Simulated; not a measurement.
# C2H10HfN2: a spread of methods and bases

Aim: run C2H10HfN2 under a spread of inputs, and see what each costs and gives.

Method: the settings change from run to run; program: unnamed code, Gaussian basis.

## Step 1: The relaxed structure

An earlier PBE0-D4 in a triple-zeta def2 set relaxation fixed the geometry. Hf takes a core potential in def2 sets; no spin-orbit term is included.

SMILES `[CH3][Hf]([CH3])([NH2])[NH2]`, 15 atoms, charge 0, spin multiplicity 1.

Atoms are counted from 1 here; the program's logs count them from 0.

Bond lengths: C1–Hf2 2.234 Å, C1–H6 1.097 Å, C1–H7 1.098 Å, C1–H8 1.097 Å, Hf2–C3 2.234 Å, Hf2–N4 2.034 Å, Hf2–N5 2.034 Å, C3–H9 1.097 Å, C3–H10 1.097 Å, C3–H11 1.098 Å, N4–H12 1.012 Å, N4–H13 1.010 Å, N5–H14 1.012 Å, N5–H15 1.012 Å. Angles: Hf2–C1–H6 112.8°, Hf2–C1–H7 110.6°, Hf2–C1–H8 112.2°, H6–C1–H7 107.1°, H6–C1–H8 106.7°, H7–C1–H8 107.0°, C1–Hf2–C3 107.2°, C1–Hf2–N4 108.1°, C1–Hf2–N5 111.3°, C3–Hf2–N4 108.0°, C3–Hf2–N5 111.3°, N4–Hf2–N5 110.7°, Hf2–C3–H9 112.2°, Hf2–C3–H10 112.8°, Hf2–C3–H11 110.6°, H9–C3–H10 106.7°, H9–C3–H11 107.0°, H10–C3–H11 107.1° and more.

## Step 2: wB97X/def2-mTZVP

Options: unrestricted orbitals, atoms shaken by 0.03 Å, the search for lower states set to off.

in.yaml

```yaml
crystal:
  periodic: [false, false, false]
  atoms:
    - {symbol: C, position_ang: [-2.016969, -0.119970, 0.503747]}
    - {symbol: Hf, position_ang: [0.168530, 0.235638, -0.003593]}
    - {symbol: C, position_ang: [0.976013, -1.747567, -0.653138]}
    - {symbol: N, position_ang: [1.165354, 0.717063, 1.728645]}
    - {symbol: N, position_ang: [0.348109, 1.691402, -1.395950]}
    - {symbol: H, position_ang: [-2.522095, 0.829058, 0.764541]}
    - {symbol: H, position_ang: [-2.553876, -0.564355, -0.292109]}
    - {symbol: H, position_ang: [-2.118376, -0.727220, 1.461848]}
    - {symbol: H, position_ang: [0.986149, -2.457391, 0.099381]}
    - {symbol: H, position_ang: [1.963391, -1.652636, -1.161307]}
    - {symbol: H, position_ang: [0.275196, -2.085991, -1.506916]}
    - {symbol: H, position_ang: [1.159522, 0.173964, 2.515973]}
    - {symbol: H, position_ang: [1.613955, 1.603257, 1.811739]}
    - {symbol: H, position_ang: [-0.250850, 2.466649, -1.611586]}
    - {symbol: H, position_ang: [1.078676, 1.681897, -2.126770]}
basis:
  gaussian: {orbitals: def2-mTZVP}
magnetization: {spin_polarized: true, initial_magnetization: 0}
hamiltonian: {xc: {name: wB97X}}
scf: {lower_state_search: off}
output: {forces: true}
```

Run with:

```console
$ dft run in.yaml --threads 4 --pin off --events-out ev --progress --plain --max-ram 11315MiB
```

Output, cut to the lines that bear on the results:

```text
Functional definition: wB97X
  name "wB97X"
  cite "Chai & Head-Gordon, J. Chem. Phys. 128, 084106 (2008) doi:10.1063/1.2834918"
  cite "Becke, J. Chem. Phys. 107, 8554 (1997) doi:10.1063/1.475007"
[...]
  # The coefficients of nought are those of the uniform gas.
[...]
      + exact_x_lr(omega)
[...]
      + integral(e_c_pw_opposite_spin*poly(b97_u_opposite, 1, cos1, cos2, cos3, cos4))
[...]
1425 factors; integrals over basis functions are off by at most 1.0e-3 eV
429 factors; integrals over basis functions are off by at most 6.0e-6 eV
[...]
mean field -6525.87978795 eV, -239.8216588072 hartree, gradient 8.7e-6 eV, S^2 0.000000; 0 other end points of the search recorded, 0 dependent functions left out
[...]
reference -6525.87974721 eV, -239.8216573098 hartree; 24, 24 occupied and 118, 118 virtual orbitals, 1425 factors
Total energy: -6525.87974721 eV, -239.8216573098 hartree
Atom 0 at    -2.016969    -0.119970     0.503747 Å, force     0.940835     0.607291     2.157018 eV/Å
Atom 1 at     0.168530     0.235638    -0.003593 Å, force    -0.391099    -0.522145     0.836667 eV/Å
Atom 2 at     0.976013    -1.747567    -0.653138 Å, force    -0.650983     1.799023    -3.461448 eV/Å
Atom 3 at     1.165354     0.717063     1.728645 Å, force    -0.800508     1.046139    -3.373307 eV/Å
Atom 4 at     0.348109     1.691402    -1.395950 Å, force     1.016743    -0.006089    -1.002004 eV/Å
Atom 5 at    -2.522095     0.829058     0.764541 Å, force     0.107684    -0.183568    -0.225239 eV/Å
Atom 6 at    -2.553876    -0.564355    -0.292109 Å, force    -0.783005    -0.725365    -0.792967 eV/Å
Atom 7 at    -2.118376    -0.727220     1.461848 Å, force     0.045637     0.374255    -1.229064 eV/Å
Atom 8 at     0.986149    -2.457391     0.099381 Å, force     0.199202    -1.714351     1.445934 eV/Å
Atom 9 at     1.963391    -1.652636    -1.161307 Å, force    -0.379790    -0.262464     0.547648 eV/Å
Atom 10 at     0.275196    -2.085991    -1.506916 Å, force     0.820123     0.178726     1.264602 eV/Å
Atom 11 at     1.159522     0.173964     2.515973 Å, force     0.270640    -1.323156     2.632441 eV/Å
Atom 12 at     1.613955     1.603257     1.811739 Å, force     0.446003     0.424561     0.597116 eV/Å
Atom 13 at    -0.250850     2.466649    -1.611586 Å, force    -0.373168     0.338872     0.043336 eV/Å
Atom 14 at     1.078676     1.681897    -2.126770 Å, force    -0.468316    -0.031729     0.559267 eV/Å
Dipole moment:     0.154785     0.338187    -0.096709 e Å
Checks for a lower state left out: stability, starts, cluster_reference, orbital_swaps, neighbouring_geometries, increment
```

It took 4.7 s on 4 threads of Intel Xeon 6975P-C, shared host.

Largest force 3.955 eV/Å, dipole 1.85 D, ⟨S²⟩ 0.000.

## Step 3: RPA/def2-SVPD

This run has the search for lower states set to light.

in.yaml

```yaml
crystal:
  periodic: [false, false, false]
  atoms:
    - {symbol: C, position_ang: [-2.025490, -0.087324, 0.519351]}
    - {symbol: Hf, position_ang: [0.123250, 0.226384, -0.005876]}
    - {symbol: C, position_ang: [0.924208, -1.734345, -0.716597]}
    - {symbol: N, position_ang: [1.120016, 0.735091, 1.692221]}
    - {symbol: N, position_ang: [0.334939, 1.669155, -1.423852]}
    - {symbol: H, position_ang: [-2.552360, 0.851358, 0.729973]}
    - {symbol: H, position_ang: [-2.557298, -0.578498, -0.306429]}
    - {symbol: H, position_ang: [-2.147946, -0.723675, 1.404393]}
    - {symbol: H, position_ang: [0.982271, -2.475428, 0.090165]}
    - {symbol: H, position_ang: [1.931484, -1.652159, -1.142907]}
    - {symbol: H, position_ang: [0.276388, -2.157166, -1.496127]}
    - {symbol: H, position_ang: [1.144505, 0.156835, 2.522325]}
    - {symbol: H, position_ang: [1.660590, 1.569378, 1.869042]}
    - {symbol: H, position_ang: [-0.291187, 2.449563, -1.572604]}
    - {symbol: H, position_ang: [1.054930, 1.700033, -2.133675]}
basis:
  gaussian: {orbitals: def2-SVPD}
hamiltonian: {xc: {name: HF}}
correlation: {method: rpa}
scf: {lower_state_search: light}
```

Launched as before.

Output:

```text
Functional definition: HF
  name "HF"
  cite "Fock, Z. Phys. 61, 126 (1930) doi:10.1007/BF01340294"
  parent pbe
  exchange = exact_x
  correlation = 0
1902 factors; integrals over basis functions are off by at most 1.2e-3 eV
mean field evaluation 1: about -6465.3995 eV, gradient 5.6e1 eV
mean field evaluation 2: about -6465.6387 eV, gradient 5.6e1 eV
mean field evaluation 4: about -6472.6888 eV, gradient 4.2e0 eV
mean field evaluation 8: about -6472.7682 eV, gradient 3.4e-1 eV
mean field -6472.76897027 eV, -237.8698722572 hartree, gradient 4.0e-6 eV, S^2 0.000000; 0 other end points of the search recorded, 0 dependent functions left out
4 core orbitals not correlated: weight in the atoms' cores, before any rotation towards them, 1.000 or more for the frozen orbitals, at most 0.000 for the correlated occupied ones
reference -6472.76897027 eV, -237.8698722572 hartree; 20, 20 occupied and 171, 171 virtual orbitals, 1902 factors
Total energy: -6501.86375074 eV, -238.9390857180 hartree
```

It took 3.8 s on 4 threads of Intel Xeon 6975P-C, shared host; peak memory 0.68 GiB.

## Step 4: SVWN5/ANO-RCC-VTZP

Options: relativity set to scalar.

Edit in.yaml of step 3 so:

```diff
@@ -19,5 +19,4 @@
 basis:
-  gaussian: {orbitals: def2-SVPD}
-hamiltonian: {xc: {name: HF}}
-correlation: {method: rpa}
-scf: {lower_state_search: light}
+  gaussian: {orbitals: ANO-RCC-VTZP}
+hamiltonian: {xc: {name: SVWN5}, pseudopotentials: {relativity: scalar}}
+output: {forces: true}
```

Launched as before.

Output, cut to the lines that bear on the results:

```text
Functional definition: SVWN5
  name "SVWN5"
  cite "Dirac, Proc. Camb. Phil. Soc. 26, 376 (1930) doi:10.1017/S0305004100016108"
  cite "Slater, Phys. Rev. 81, 385 (1951) doi:10.1103/PhysRev.81.385"
  cite "Vosko, Wilk & Nusair, Can. J. Phys. 58, 1200 (1980) doi:10.1139/p80-159"
[...]
2437 factors; their error is unknown
[...]
mean field -415262.46017052 eV, -15260.6139362615 hartree, gradient 1.7e-5 eV, S^2 0.000000; 0 other end points of the search recorded, 0 dependent functions left out
[...]
reference -415262.46024548 eV, -15260.6139390164 hartree; 54, 54 occupied and 310, 310 virtual orbitals, 2437 factors
Total energy: -415262.46024548 eV, -15260.6139390164 hartree
Relativity: scalar
Atom 0 at    -2.025490    -0.087324     0.519351 Å, force     0.817170     0.111851    -0.190663 eV/Å
[...]
Atom 5 at    -2.552360     0.851358     0.729973 Å, force    -0.073297     0.221827     0.043274 eV/Å
Atom 6 at    -2.557298    -0.578498    -0.306429 Å, force    -0.062884    -0.103294    -0.204264 eV/Å
Atom 7 at    -2.147946    -0.723675     1.404393 Å, force     0.018194    -0.131591     0.194666 eV/Å
Atom 8 at     0.982271    -2.475428     0.090165 Å, force     0.003291    -0.122799     0.198681 eV/Å
Atom 9 at     1.931484    -1.652159    -1.142907 Å, force     0.215810     0.059706    -0.076865 eV/Å
Atom 10 at     0.276388    -2.157166    -1.496127 Å, force    -0.168748    -0.041518    -0.158200 eV/Å
Atom 11 at     1.144505     0.156835     2.522325 Å, force    -0.026376    -0.305144     0.343991 eV/Å
Atom 12 at     1.660590     1.569378     1.869042 Å, force     0.237769     0.402896     0.029502 eV/Å
Atom 13 at    -0.291187     2.449563    -1.572604 Å, force    -0.322794     0.337341    -0.019199 eV/Å
Atom 14 at     1.054930     1.700033    -2.133675 Å, force     0.354840    -0.039830    -0.302071 eV/Å
Dipole moment:     0.142625     0.262128    -0.008439 e Å
```

Wall time 10 s (4 threads of Intel Xeon 6975P-C, shared host); peak memory 1.3 GiB.

Largest force 1.362 eV/Å, dipole 1.43 D.

## Step 5: B2GP-PLYP/ANO-RCC-VTZP

This run has charge -1, multiplicity 2.

Edit in.yaml of step 4 so:

```diff
@@ -20,3 +20,5 @@
   gaussian: {orbitals: ANO-RCC-VTZP}
-hamiltonian: {xc: {name: SVWN5}, pseudopotentials: {relativity: scalar}}
+total_charge: -1
+magnetization: {spin_polarized: true, initial_magnetization: 1}
+hamiltonian: {xc: {name: B2GP-PLYP}}
 output: {forces: true}
```

Same command.

Output, cut to the lines that bear on the results:

```text
Functional definition: B2GP-PLYP
  name "B2GP-PLYP"
  cite "Karton, Tarnopolsky, Lamère, Schatz & Martin, J. Phys. Chem. A 112, 12868 (2008) doi:10.1021/jp801805p"
  cite "Becke, Phys. Rev. A 38, 3098 (1988) doi:10.1103/PhysRevA.38.3098"
  cite "Lee, Yang & Parr, Phys. Rev. B 37, 785 (1988) doi:10.1103/PhysRevB.37.785"
[...]
2467 factors; integrals over basis functions are off by at most 1.1e-3 eV
[...]
mean field -415507.28517001 eV, -15269.6110890446 hartree, gradient 3.0e-6 eV, S^2 0.750336; 6 other end points of the search recorded, 0 dependent functions left out
27 core orbitals not correlated: weight in the atoms' cores, before any rotation towards them, 1.000 or more for the frozen orbitals, at most 0.000 for the correlated occupied ones
reference -415507.28529777 eV, -15269.6110937397 hartree; 28, 27 occupied and 309, 310 virtual orbitals, 2467 factors
[...]
Atom 5 at    -2.552360     0.851358     0.729973 Å, force     0.106972    -0.051028    -0.037567 eV/Å
Atom 6 at    -2.557298    -0.578498    -0.306429 Å, force     0.065358     0.040384     0.018275 eV/Å
Atom 7 at    -2.147946    -0.723675     1.404393 Å, force     0.060637     0.020750    -0.028278 eV/Å
Atom 8 at     0.982271    -2.475428     0.090165 Å, force    -0.021229     0.067739     0.004606 eV/Å
Atom 9 at     1.931484    -1.652159    -1.142907 Å, force    -0.097426     0.062462     0.047262 eV/Å
Atom 10 at     0.276388    -2.157166    -1.496127 Å, force     0.019592     0.067797     0.040050 eV/Å
Atom 11 at     1.144505     0.156835     2.522325 Å, force    -0.018976    -0.066787     0.043542 eV/Å
Atom 12 at     1.660590     1.569378     1.869042 Å, force     0.015561     0.064062    -0.048559 eV/Å
Atom 13 at    -0.291187     2.449563    -1.572604 Å, force    -0.073662     0.077269     0.036166 eV/Å
Atom 14 at     1.054930     1.700033    -2.133675 Å, force     0.104308    -0.021463    -0.038350 eV/Å
Dipole moment:    -0.092565    -0.248053     0.109288 e Å
```

It took 2.8 min on 4 threads of Intel Xeon 6975P-C, shared host; peak memory 3.8 GiB.

Largest force 0.571 eV/Å, ⟨S²⟩ 0.750.

## Step 6: r2SCAN50/def2-TZVPD

This run has D3(BJ) dispersion.

Edit in.yaml of step 5 so:

```diff
@@ -19,6 +19,4 @@
 basis:
-  gaussian: {orbitals: ANO-RCC-VTZP}
-total_charge: -1
-magnetization: {spin_polarized: true, initial_magnetization: 1}
-hamiltonian: {xc: {name: B2GP-PLYP}}
+  gaussian: {orbitals: def2-TZVPD}
+hamiltonian: {xc: {name: r2SCAN50}, dispersion: d3bj}
 output: {forces: true}
```

The command is unchanged.

Output, cut to the lines that bear on the results:

```text
Warning: the engine holds no damping parameters fitted to this dispersion correction and functional, so the run takes those fitted to r2scan50 beside the three-body term, which d3bj leaves out (hamiltonian.dispersion, under Limitations)
Functional definition: r2SCAN50
  name "r2SCAN50"
  cite "Bursch, Neugebauer, Ehlert & Grimme, J. Chem. Phys. 156, 134105 (2022) doi:10.1063/5.0086040"
  cite "Furness, Kaplan, Ning, Perdew & Sun, J. Phys. Chem. Lett. 11, 8208 (2020) doi:10.1021/acs.jpclett.0c02405"
  cite "Furness, Kaplan, Ning, Perdew & Sun, J. Phys. Chem. Lett. 11, 9248 (2020) doi:10.1021/acs.jpclett.0c03077"
  parent r2scan
[...]
1836 factors; their error is unknown
[...]
mean field -6522.43039999 eV, -239.6948961375 hartree, gradient 7.5e-5 eV, S^2 0.000000; 0 other end points of the search recorded, 0 dependent functions left out
[...]
reference -6522.43041480 eV, -239.6948966819 hartree; 24, 24 occupied and 257, 257 virtual orbitals, 1836 factors
[...]
Atom 4 at     0.334939     1.669155    -1.423852 Å, force     0.013634     0.209622    -0.246948 eV/Å
Atom 5 at    -2.552360     0.851358     0.729973 Å, force     0.135154    -0.251241    -0.057196 eV/Å
Atom 6 at    -2.557298    -0.578498    -0.306429 Å, force     0.132235     0.131727     0.226912 eV/Å
Atom 7 at    -2.147946    -0.723675     1.404393 Å, force     0.034735     0.167657    -0.237439 eV/Å
Atom 8 at     0.982271    -2.475428     0.090165 Å, force    -0.018682     0.199791    -0.216001 eV/Å
Atom 9 at     1.931484    -1.652159    -1.142907 Å, force    -0.268980    -0.026189     0.110229 eV/Å
Atom 10 at     0.276388    -2.157166    -1.496127 Å, force     0.181942     0.104840     0.209093 eV/Å
Atom 11 at     1.144505     0.156835     2.522325 Å, force     0.008038     0.265244    -0.335214 eV/Å
Atom 12 at     1.660590     1.569378     1.869042 Å, force    -0.222167    -0.356720    -0.054351 eV/Å
Atom 13 at    -0.291187     2.449563    -1.572604 Å, force     0.280781    -0.320192     0.040147 eV/Å
Atom 14 at     1.054930     1.700033    -2.133675 Å, force    -0.315235     0.011926     0.288148 eV/Å
Dipole moment:     0.133658     0.251666    -0.015728 e Å
```

It took 4.9 s on 4 threads of Intel Xeon 6975P-C, shared host; peak memory 1.1 GiB.

Largest force 0.428 eV/Å, dipole 1.37 D.

(Part 1 of 2 ends here.)
